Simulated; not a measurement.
**Be: stress in a strained cell**

Aim: deform Be (zz strain of +2 %) and compute stress, forces and field gradients with LAPW, PAW and all-electron datasets made for the crystal.

Computed with an electronic-structure code (DFT PBE, scalar-relativistic, unless a step's input says otherwise).

## (1) Starting point

It takes space group Im-3m (No. 229, cubic). The conventional cell has a = 2.506 Å, b = 2.506 Å, c = 2.506 Å, α = 90.00°, β = 90.00°, γ = 90.00°. Around Be (site symmetry m-3m) lie 8 Be at 2.17 Å.

As a file:

```
CELL_PARAMETERS angstrom
-1.25312 1.25312 1.25312
1.25312 -1.25312 1.25312
1.25312 1.25312 -1.25312
ATOMIC_POSITIONS crystal
Be 0.00000 0.00000 0.00000
```

## (2) After the deformation

Space group Im-3m before, I4/mmm after.

## (3) Full-potential LAPW

Contents of input.yaml:

```yaml
crystal:
  lattice:
    - [-1.2531209513, 1.2531209513, 1.2781833703]
    - [1.2531209513, -1.2531209513, 1.2781833703]
    - [1.2531209513, 1.2531209513, -1.2781833703]
  atoms:
    - { symbol: Be, position: [0.0, 0.0, 0.0] }
kpoints:
  mp_grid: { grid: [23, 23, 23] }
  band_path:
    path:
      - [0.0, 0.0, 0.0]
      - [0.0, 0.0, 0.5]
      - [0.25, 0.25, 0.25]
      - [0.0, 0.5, 0.0]
      - [0.0, 0.0, 0.0]
      - [0.5, 0.5, -0.5]
      - [0.4902921953, 0.5097078047, -0.4902921953]
      - [-0.4902921953, 0.4902921953, 0.4902921953]
      - [0.0, 0.0, 0.0]
    npoints: 5
scf:
  occupations: { method: fermi_dirac, width: 0.03 }
hamiltonian:
  xc: pbe
  pseudopotentials: { kind: all_electron, lapw: { basis_error: 0.00025 } }
output:
  forces: true
  stress: true
  eigenvalues: true
```

The run is started by

```console
> dft run input.yaml --threads 1 --pin off --max-ram 3072MiB --backend cpu --events-out ev --progress --plain --runs-dir out
```

The log of the run, shortened:

```text
LAPW: plane waves up to 7.096 Å⁻¹, error target 2.5e-4 eV per atom; small_component_spin mean_spin; Be in spheres of 1.093 Å, 4 of its electrons in bands, Dirac shells []
[...]
Pseudopotentials: kind: all_electron
Pseudopotential: Be, LAPW, valence charge 4, Koelling and Harmon's equation, gaussian nucleus
Functional definition: PBE
[...]
Crystal: 1 atoms, lattice volume = 8.029 Å³
Basis set: ecut = 191.84939682643437 eV, 55 PW (Γ), exchange–correlation at level 2
Bands: 6, of which v1, the nominal top of the filled ones, is band 2 counted from 1 (1 counted from 0)
Symmetry: 16 space group operations
Space group: I4/mmm (ITA 139), of the structure as read, at distance tolerance 2.0e-5 Å
k-points: 936 of 12167
[...]
SCF iter   1: F=—  HF=-401.814446 eV  |F-HF|=—  |Δ(HF+E_count)|=         —  Δρ=3.91e-3  dr2=5.68e-4  ethr=1.41e-5  ⟨swp⟩=3.8  Hψ=51952  notcnv=0
[...]
SCF iter   4: F=-401.809451 eV  HF=-401.809451 eV  |F-HF|=6.22e-9  |Δ(HF+E_count)|=   5.49e-6  Δρ=8.74e-6  dr2=2.85e-9  ethr=3.14e-8  ⟨swp⟩=2.0  Hψ=15704  notcnv=0
[...]
the search or the solves at the SCF's close seem to have found levels that the self-consistency loop had missed (the run counts 1). By its estimate they hold under 1e-12 electrons; where the run keeps them, the occupations were computed again with them
NSCF: frozen V_eff on 41 k-points
SCF converged after 4 iterations
Free energy (F): -401.809451 eV
[...]
E sigma→0 (E₀):  -401.809280 eV
Entropy (-TS):   -0.000341 eV (-0.341 meV/atom)
Fermi energy:    9.347914 eV
[...]
--- Forces (eV/Å), atoms counted from 1 ---
  atom   1  Be     0.00000000    -0.00000000    -0.00000000
[...]
--- Stress (GPa, compression-positive) ---
       -3.517584      -0.000000      -0.000000
       -0.000000      -3.517584       0.000000
       -0.000000       0.000000      -2.575862
  P = ⅓ Tr σ = -3.2037 GPa (-32.037 kbar)
--- Band table (eV; the first three rows and the last of 936) ---
  k-point 0: bands = ["-91.7133", "-2.7962", "28.2470", "28.3915", "28.3915", "39.3556"]
[...]
```

Wall time 15 s (1 thread of Arm Neoverse V1, shared host); peak memory 0.36 GiB.

Result: pressure -3.20 GPa; no gap.

## (4) PAW on the default files

Contents of input.yaml:

```yaml
crystal:
  lattice:
    - [-1.2531209513, 1.2531209513, 1.2781833703]
    - [1.2531209513, -1.2531209513, 1.2781833703]
    - [1.2531209513, 1.2531209513, -1.2781833703]
  atoms:
    - { symbol: Be, position: [0.0, 0.0, 0.0] }
kpoints:
  mp_grid: { grid: [23, 23, 23] }
scf:
  occupations: { method: fermi_dirac, width: 0.03 }
hamiltonian:
  xc: pbe
  pseudopotentials: { kind: paw }
output:
  forces: true
  stress: true
  eigenvalues: true
  efg: { contact_densities: true }
```

The run is started by

```console
> dft run input.yaml --threads 1 --pin off --max-ram 3072MiB --backend cpu --events-out ev --progress --plain --runs-dir out
```

The log of the run, shortened:

```text
[...]
Pseudopotentials: kind: paw
Pseudopotential: Be, paw, valence charge 2, recommended cutoff 420 eV (normal)
[... 1 set-up line as earlier in the session ...]
[...]
Crystal: 1 atoms, lattice volume = 8.029 Å³
Basis set: ecut = 420 eV, 149 PW (Γ), exchange–correlation on 30×30×30 points (8 copies of the dense FFT grid, shifted against one another)
Bands: 5, of which v1, the nominal top of the filled ones, is band 1 counted from 1 (0 counted from 0)
[... 2 set-up lines as earlier in the session ...]
k-points: 936 of 12167
[...]
SCF iter   1: F=—  HF=-92.661034 eV  |F-HF|=—  |Δ(HF+E_count)|=         —  Δρ=5.90e-4  dr2=1.31e-5  ethr=1.77e-3  ⟨swp⟩=4.5  Hψ=44738  notcnv=0
[...]
SCF iter   6: F=-92.661052 eV  HF=-92.661052 eV  |F-HF|=5.68e-14  |Δ(HF+E_count)|=  3.98e-13  Δρ=3.36e-8  dr2=4.28e-14  ethr=1.00e-12  ⟨swp⟩=1.0  Hψ=11464  notcnv=0
[...]
SCF converged after 6 iterations
Free energy (F): -92.661052 eV
[...]
E sigma→0 (E₀):  -92.660882 eV
Entropy (-TS):   -0.000341 eV (-0.341 meV/atom)
Fermi energy:    8.863738 eV
[...]
--- Forces (eV/Å), atoms counted from 1 ---
  atom   1  Be     0.00000000    -0.00000000    -0.00000000
[...]
--- Stress (GPa, compression-positive) ---
       -3.492858      -0.000000      -0.000000
       -0.000000      -3.492858       0.000000
       -0.000000      -0.000000      -2.551114
  P = ⅓ Tr σ = -3.1789 GPa (-31.789 kbar)
--- PAW observables at the nuclei: V_zz in 10²¹ V/m², potentials from the cell's mean, atoms counted from 1 ---
  atom   1  Be V_zz =    +0.007928   η = 0.0000   by run symmetry: allowed
            electrostatic potential = -242.261351 V   contact ρ = 238.337282 e/Å³
--- Band table (eV; the first three rows and the last of 936) ---
  k-point 0: bands = ["-3.2805", "27.7615", "27.9074", "27.9074", "38.8344"]
[...]
```

Wall time 3.7 s (1 thread of Arm Neoverse V1, shared host); peak memory 0.33 GiB.

Result: pressure -3.18 GPa; no gap.

## (5) Datasets made for this crystal

input.yaml: that of step 4 with these lines changed.

```diff
@@ -13,3 +13,3 @@
   xc: pbe
-  pseudopotentials: { kind: paw }
+  pseudopotentials: { kind: all_electron, datasets: crystal }
 output:
```

The run is started by

```console
> dft run input.yaml --threads 1 --pin off --max-ram 3072MiB --backend cpu --events-out ev --progress --plain --runs-dir out
```

The log of the run, shortened:

```text
[...]
[... 1 set-up line as earlier in the session ...]
Pseudopotential: Be, paw, valence charge 2, recommended cutoff 220 eV (normal), Koelling and Harmon's equation, gaussian nucleus
[... 1 set-up line as earlier in the session ...]
[...]
Crystal: 1 atoms, lattice volume = 8.029 Å³
Basis set: ecut = 220 eV, 55 PW (Γ), exchange–correlation on 24×24×24 points (8 copies of the dense FFT grid, shifted against one another)
Bands: 5, of which v1, the nominal top of the filled ones, is band 1 counted from 1 (0 counted from 0)
[... 2 set-up lines as earlier in the session ...]
k-points: 936 of 12167
[...]
SCF iter   1: F=—  HF=-401.652894 eV  |F-HF|=—  |Δ(HF+E_count)|=         —  Δρ=2.15e-2  dr2=1.04e-2  ethr=5.29e-4  ⟨swp⟩=2.8  Hψ=29802  notcnv=0
[...]
Past the cutoffs: a stress includes 0.0002 GPa for waves and charges beyond them, in addition to the slope of what the spheres take
In the spheres:  the bands' charges fall short by 1.9e-7 e at most (sound up to 1e-3)
Fermi energy:    9.347879 eV
[...]
  The terms above E_closure are by the made datasets' own strengths, without shells solved beside the bands.
--- Forces (eV/Å), atoms counted from 1 ---
  atom   1  Be     0.00000000    -0.00000000    -0.00000000
[...]
--- Stress (GPa, compression-positive) ---
       -3.518318      -0.000000      -0.000000
       -0.000000      -3.518318       0.000000
       -0.000000       0.000000      -2.575979
  P = ⅓ Tr σ = -3.2042 GPa (-32.042 kbar)
--- PAW observables at the nuclei: V_zz in 10²¹ V/m², potentials from the cell's mean, atoms counted from 1 ---
  atom   1  Be V_zz =    +0.008066   η = 0.0000   by run symmetry: allowed
            electrostatic potential = -242.292900 V   contact ρ = 238.370216 e/Å³
--- Band table (eV; the first three rows and the last of 936) ---
  k-point 0: bands = ["-2.7962", "28.2469", "28.3914"]
[...]
```

Wall time 11 s (1 thread of Arm Neoverse V1, shared host); peak memory 0.33 GiB.

In short: pressure -3.20 GPa; no gap.

## (6) Stress and forces compared

Stress (GPa, compression positive):

| method | xx | yy | zz | yz | xz | xy |
| --- | --- | --- | --- | --- | --- | --- |
| LAPW | -3.52 | -3.52 | -2.58 | 0.00 | 0.00 | 0.00 |
| PAW | -3.49 | -3.49 | -2.55 | 0.00 | 0.00 | 0.00 |
| crystal datasets | -3.52 | -3.52 | -2.58 | 0.00 | 0.00 | 0.00 |

| method | pressure (GPa) | Vzz Be (10²¹ V/m²) | SCF cycles, all passes |
| --- | --- | --- | --- |
| LAPW | -3.20 | – | 4 |
| PAW | -3.18 | 0.01 | 6 |
| crystal datasets | -3.20 | 0.01 | 5 |

## (7) What came out

```
                                 quantity                                              value
                                 pressure  LAPW -3.20, PAW -3.18, crystal datasets -3.20 GPa
largest shear or deviatoric stress (LAPW)                                           0.63 GPa
```

The largest part of the stress beyond the pressure is 0.63 GPa in size, in the zz component. No run of the undeformed cell stands beside it, so the pressure holds what the given cell had before the change. PAW: stress within 0.02 GPa of LAPW. Crystal datasets: stress within 0.01 GPa of LAPW.
